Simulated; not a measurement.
# CH6NO3V: single points with varied inputs, part 2 of 2

Gaussian basis; the settings change from run to run. The steps go on from the part before.

## 7. B97/ANO-RCC-VTZP

This run has density fitting with def2-universal-jkfit.

in.yaml

```yaml
crystal:
  periodic: [false, false, false]
  atoms:
    - {symbol: C, position_ang: [-0.423039, -1.454491, 1.378708]}
    - {symbol: N, position_ang: [-0.172236, -0.441949, 0.426129]}
    - {symbol: V, position_ang: [0.228987, 0.679820, -0.649723]}
    - {symbol: O, position_ang: [2.008195, 0.531575, -0.801712]}
    - {symbol: O, position_ang: [-0.579828, 0.359051, -2.197766]}
    - {symbol: O, position_ang: [-0.236278, 2.288301, -0.058207]}
    - {symbol: H, position_ang: [0.513045, -1.945647, 1.667268]}
    - {symbol: H, position_ang: [-1.099222, -2.214073, 0.970295]}
    - {symbol: H, position_ang: [-0.884224, -1.035027, 2.279975]}
    - {symbol: H, position_ang: [2.398449, 1.154590, -1.425878]}
    - {symbol: H, position_ang: [-1.094824, -0.429513, -2.375673]}
    - {symbol: H, position_ang: [-0.582027, 2.452364, 0.820586]}
basis:
  gaussian: {orbitals: ANO-RCC-VTZP, fitting: {mean_field: def2-universal-jkfit}}
hamiltonian: {xc: {name: B97}}
output: {forces: true}
```

Command:

```
$ dft run in.yaml --threads 4 --pin off --events-out ev --progress --plain --max-ram 11315MiB
```

Output, cut to the lines that bear on the results:

```text
Functional definition: B97
  name "B97"
  cite "Becke, J. Chem. Phys. 107, 8554 (1997) doi:10.1063/1.475007"
[...]
      + integral(e_c_pw_opposite_spin*poly(b97_u_opposite, cos0, cos1, cos2))
755 factors; integrals over basis functions are off by at most 4.9e-1 eV
[...]
mean field -34605.57467656 eV, -1271.7314128624 hartree, gradient 3.7e-5 eV, S^2 0.000000; 0 other end points of the search recorded, 0 dependent functions left out
[...]
reference -34605.57472629 eV, -1271.7314146900 hartree; 33, 33 occupied and 260, 260 virtual orbitals, 755 factors
Total energy: -34605.57472629 eV, -1271.7314146900 hartree
Relativity: scalar
Atom 0 at    -0.423039    -1.454491     1.378708 Å, force    -0.051777    -0.215897     0.202858 eV/Å
Atom 1 at    -0.172236    -0.441949     0.426129 Å, force    -0.067891    -0.113115     0.112269 eV/Å
Atom 2 at     0.228987     0.679820    -0.649723 Å, force     0.050767     0.110186    -0.107195 eV/Å
Atom 3 at     2.008195     0.531575    -0.801712 Å, force     0.316059    -0.002573    -0.048415 eV/Å
Atom 4 at    -0.579828     0.359051    -2.197766 Å, force    -0.149264    -0.047067    -0.290736 eV/Å
Atom 5 at    -0.236278     2.288301    -0.058207 Å, force    -0.087390     0.302791     0.098558 eV/Å
Atom 6 at     0.513045    -1.945647     1.667268 Å, force     0.007940    -0.019472     0.016104 eV/Å
Atom 7 at    -1.099222    -2.214073     0.970295 Å, force    -0.011684    -0.019403     0.004912 eV/Å
Atom 8 at    -0.884224    -1.035027     2.279975 Å, force    -0.009702    -0.005242     0.021539 eV/Å
Atom 9 at     2.398449     1.154590    -1.425878 Å, force     0.025056    -0.003891    -0.000622 eV/Å
Atom 10 at    -1.094824    -0.429513    -2.375673 Å, force    -0.013496    -0.005877    -0.018337 eV/Å
Atom 11 at    -0.582027     2.452364     0.820586 Å, force    -0.008619     0.019560     0.009064 eV/Å
Dipole moment:    -0.280864    -0.317243     0.330893 e Å
```

It took 20 s on 4 threads of Arm Neoverse V1, shared host; peak memory 0.94 GiB.

Largest force 0.330 eV/Å, dipole 2.58 D.

## 8. PBE0-DH/pcseg-2

Options: the search for lower states set to off.

Edit in.yaml of step 7 so:

```diff
@@ -16,4 +16,5 @@
 basis:
-  gaussian: {orbitals: ANO-RCC-VTZP, fitting: {mean_field: def2-universal-jkfit}}
-hamiltonian: {xc: {name: B97}}
+  gaussian: {orbitals: pcseg-2}
+hamiltonian: {xc: {name: PBE0-DH}}
+scf: {lower_state_search: off}
 output: {forces: true}
```

The command is unchanged.

Output, cut to the lines that bear on the results:

```text
Functional definition: PBE0-DH
  name "PBE0-DH"
  cite "Brémond & Adamo, J. Chem. Phys. 135, 024106 (2011) doi:10.1063/1.3604569"
  cite "Perdew, Burke & Ernzerhof, Phys. Rev. Lett. 77, 3865 (1996) doi:10.1103/PhysRevLett.77.3865"
[...]
1852 factors; integrals over basis functions are off by at most 1.0e-3 eV
[...]
mean field -34436.84183415 eV, -1265.5305952752 hartree, gradient 3.7e-6 eV, S^2 0.000000; 0 other end points of the search recorded, 0 dependent functions left out
10 core orbitals not correlated: weight in the atoms' cores, before any rotation towards them, 1.000 or more for the frozen orbitals, at most 0.000 for the correlated occupied ones
reference -34436.84185871 eV, -1265.5305961780 hartree; 23, 23 occupied and 257, 257 virtual orbitals, 1852 factors
second order -61.59328251 eV of doubles, -0.00000000 eV of singles
[...]
Atom 3 at     2.008195     0.531575    -0.801712 Å, force     0.240214     0.150901    -0.174531 eV/Å
Atom 4 at    -0.579828     0.359051    -2.197766 Å, force    -0.249064    -0.345339    -0.112043 eV/Å
Atom 5 at    -0.236278     2.288301    -0.058207 Å, force    -0.168799     0.108658     0.392786 eV/Å
Atom 6 at     0.513045    -1.945647     1.667268 Å, force    -0.151725     0.102160    -0.067198 eV/Å
Atom 7 at    -1.099222    -2.214073     0.970295 Å, force     0.117277     0.147211     0.050943 eV/Å
Atom 8 at    -0.884224    -1.035027     2.279975 Å, force     0.080461    -0.051456    -0.168806 eV/Å
Atom 9 at     2.398449     1.154590    -1.425878 Å, force    -0.160978    -0.214359     0.218929 eV/Å
Atom 10 at    -1.094824    -0.429513    -2.375673 Å, force     0.166133     0.272306     0.041113 eV/Å
Atom 11 at    -0.582027     2.452364     0.820586 Å, force     0.111943    -0.034756    -0.300290 eV/Å
Dipole moment:    -0.304283    -0.370951     0.383067 e Å
Checks for a lower state left out: starts, cluster_reference, orbital_swaps, neighbouring_geometries, increment
```

It took 33 s on 4 threads of Arm Neoverse V1, shared host; peak memory 1.1 GiB.

Largest force 0.664 eV/Å, dipole 2.95 D.

## 9. B97M-V/pcseg-2

Edit in.yaml of step 8 so:

```diff
@@ -17,4 +17,3 @@
   gaussian: {orbitals: pcseg-2}
-hamiltonian: {xc: {name: PBE0-DH}}
-scf: {lower_state_search: off}
+hamiltonian: {xc: {name: B97M-V}}
 output: {forces: true}
```

Same command.

Output, cut to the lines that bear on the results:

```text
Functional definition: B97M-V
  name "B97M-V"
  cite "Mardirossian & Head-Gordon, J. Chem. Phys. 142, 074111 (2015) doi:10.1063/1.4907719"
  cite "Becke, J. Chem. Phys. 107, 8554 (1997) doi:10.1063/1.475007"
  cite "Vydrov & Van Voorhis, J. Chem. Phys. 133, 244103 (2010) doi:10.1063/1.3521275"
  # Of w^i u^j: cxij and so on, Table III.
[...]
  gx(w, u) = cx00 + cx01*u + cx02*u^2 + (cx10 + cx11*u)*w
  gss(w, u) = css00 + css02*u^2 + css10*w + (css32*w^3 + css42*w^4)*u^2
  gos(w, u) = cos00 + cos01*u + cos03*u^3 + cos10*w + cos32*w^3*u^2
[...]
      + integral(e_c_pw_mod_opposite_spin*gos(b97_w_opposite, b97_u_opposite)) + vv10(b, c)
1533 factors; their error is unknown
[...]
mean field -34452.70217643 eV, -1266.1134521037 hartree, gradient 5.1e-5 eV, S^2 0.000000; 0 other end points of the search recorded, 0 dependent functions left out
[...]
Atom 2 at     0.228987     0.679820    -0.649723 Å, force     0.132624     0.377774    -0.361636 eV/Å
Atom 3 at     2.008195     0.531575    -0.801712 Å, force     0.426649     0.087995    -0.147770 eV/Å
Atom 4 at    -0.579828     0.359051    -2.197766 Å, force    -0.268481    -0.198513    -0.349701 eV/Å
Atom 5 at    -0.236278     2.288301    -0.058207 Å, force    -0.169212     0.361811     0.273042 eV/Å
Atom 6 at     0.513045    -1.945647     1.667268 Å, force    -0.209918     0.074249    -0.032542 eV/Å
Atom 7 at    -1.099222    -2.214073     0.970295 Å, force     0.135848     0.133754     0.111586 eV/Å
Atom 8 at    -0.884224    -1.035027     2.279975 Å, force     0.089799    -0.115464    -0.164376 eV/Å
Atom 9 at     2.398449     1.154590    -1.425878 Å, force    -0.111246    -0.124242     0.129714 eV/Å
Atom 10 at    -1.094824    -0.429513    -2.375673 Å, force     0.114388     0.173610     0.040714 eV/Å
Atom 11 at    -0.582027     2.452364     0.820586 Å, force     0.077201    -0.037666    -0.194429 eV/Å
Dipole moment:    -0.269529    -0.286728     0.301564 e Å
```

Wall time 17 s (4 threads of Arm Neoverse V1, shared host); peak memory 0.54 GiB.

Largest force 0.992 eV/Å, dipole 2.38 D.

## 10. B2PLYP/def2-TZVPD

This run has coordinates scaled by 0.92, a grid of angular degree 23.

in.yaml

```yaml
crystal:
  periodic: [false, false, false]
  atoms:
    - {symbol: C, position_ang: [-0.389196, -1.338132, 1.268411]}
    - {symbol: N, position_ang: [-0.158457, -0.406593, 0.392039]}
    - {symbol: V, position_ang: [0.210668, 0.625434, -0.597745]}
    - {symbol: O, position_ang: [1.847539, 0.489049, -0.737575]}
    - {symbol: O, position_ang: [-0.533441, 0.330327, -2.021945]}
    - {symbol: O, position_ang: [-0.217375, 2.105237, -0.053550]}
    - {symbol: H, position_ang: [0.472002, -1.789995, 1.533887]}
    - {symbol: H, position_ang: [-1.011284, -2.036947, 0.892671]}
    - {symbol: H, position_ang: [-0.813486, -0.952224, 2.097577]}
    - {symbol: H, position_ang: [2.206573, 1.062223, -1.311808]}
    - {symbol: H, position_ang: [-1.007238, -0.395152, -2.185619]}
    - {symbol: H, position_ang: [-0.535465, 2.256175, 0.754939]}
basis:
  gaussian: {orbitals: def2-TZVPD, final_grid: {core_spheres: 8, valence_spheres: 7, degree: 23}}
hamiltonian: {xc: {name: B2PLYP}}
output: {forces: true}
```

Launched as before.

Output, cut to the lines that bear on the results:

```text
Functional definition: B2PLYP
  name "B2PLYP"
  cite "Grimme, J. Chem. Phys. 124, 034108 (2006) doi:10.1063/1.2148954"
  cite "Becke, Phys. Rev. A 38, 3098 (1988) doi:10.1103/PhysRevA.38.3098"
  cite "Lee, Yang & Parr, Phys. Rev. B 37, 785 (1988) doi:10.1103/PhysRevB.37.785"
[...]
2097 factors; integrals over basis functions are off by at most 1.2e-3 eV
[...]
mean field -34431.63555653 eV, -1265.3392681017 hartree, gradient 1.9e-6 eV, S^2 0.000000; 0 other end points of the search recorded, 0 dependent functions left out
10 core orbitals not correlated: weight in the atoms' cores, before any rotation towards them, 1.000 or more for the frozen orbitals, at most 0.000 for the correlated occupied ones
reference -34431.63574655 eV, -1265.3392750848 hartree; 23, 23 occupied and 263, 263 virtual orbitals, 2097 factors
second order -56.65676889 eV of doubles, -0.00000000 eV of singles
[...]
Atom 2 at     0.210668     0.625434    -0.597745 Å, force     1.634190     4.150264    -4.003025 eV/Å
Atom 3 at     1.847539     0.489049    -0.737575 Å, force     4.613582    -3.885544     2.761439 eV/Å
Atom 4 at    -0.533441     0.330327    -2.021945 Å, force    -0.484322     2.744499    -4.927849 eV/Å
Atom 5 at    -0.217375     2.105237    -0.053550 Å, force    -0.040547     5.227529    -2.173546 eV/Å
Atom 6 at     0.472002    -1.789995     1.533887 Å, force     3.104851    -1.831325     1.139143 eV/Å
Atom 7 at    -1.011284    -2.036947     0.892671 Å, force    -2.309838    -2.732312    -1.191919 eV/Å
Atom 8 at    -0.813486    -0.952224     2.097577 Å, force    -1.590563     1.217526     3.196910 eV/Å
Atom 9 at     2.206573     1.062223    -1.311808 Å, force     2.454628     3.334225    -3.399308 eV/Å
Atom 10 at    -1.007238    -0.395152    -2.185619 Å, force    -3.067163    -4.421335    -1.425213 eV/Å
Atom 11 at    -0.535465     2.256175     0.754939 Å, force    -2.037851     1.367672     4.995079 eV/Å
Dipole moment:    -0.270606    -0.289355     0.304128 e Å
```

Run time: 31 s. Hardware: 4 threads of Arm Neoverse V1, shared host; peak memory 1.3 GiB.

Largest force 6.634 eV/Å, dipole 2.40 D.

## 11. The runs in one table

```tsv
level	charge	multiplicity	geometry	functions	energy (eV)	time
wPBEh/6-31G*	0	1	shaken	123	-34440.227	4 s
wB97X-V/cc-pVTZ-DK	1	2	shaken	302	-34593.896	93 s
PBE-QIDH/def2-TZVPD	-1	2	relaxed, point charge	296	-34438.488	7.6 min
B97M-V/def2-mTZVP	1	2	shaken	161	-34566.948	35 s
wB97X-V/def2-mTZVPP	1	2	shaken	178	-34443.455	61 s
B97/ANO-RCC-VTZP	0	1	relaxed	293	-34605.575	20 s
PBE0-DH/pcseg-2	0	1	relaxed	290	-34444.541	33 s
B97M-V/pcseg-2	0	1	relaxed	290	-34452.702	17 s
B2PLYP/def2-TZVPD	0	1	scaled	296	-34446.933	31 s
```

## 12. Results

The summary covers parts 1 to 2.

```
                                         quantity                         value
                                             runs                             9
                                         quickest             wPBEh/6-31G*, 4 s
                                          slowest  PBE-QIDH/def2-TZVPD, 7.6 min
spread of total energies, same state and geometry                      161.0 eV
                  dipole, same state and geometry                2.38 to 2.95 D
```

In words: PBE-QIDH/def2-TZVPD took 115 times as long as wPBEh/6-31G*. The jobs differ in tasks and options as well as level. The totals spread over 161 eV; they can't be compared across methods or bases. Some of these runs are scalar-relativistic and others not, which shifts the totals of all-electron atoms past neon by several eV an atom and more; core potentials, where a basis has them, take the core out of the total altogether. At the PBE0-D4/def2-TZVP geometry and in the same state, the sound runs without point charges leave forces up to 0.99 eV/Å (B97M-V/pcseg-2), against 6.6 eV/Å where the atoms were moved. At that geometry and state the dipole changes by 24 % between the lowest and highest value.
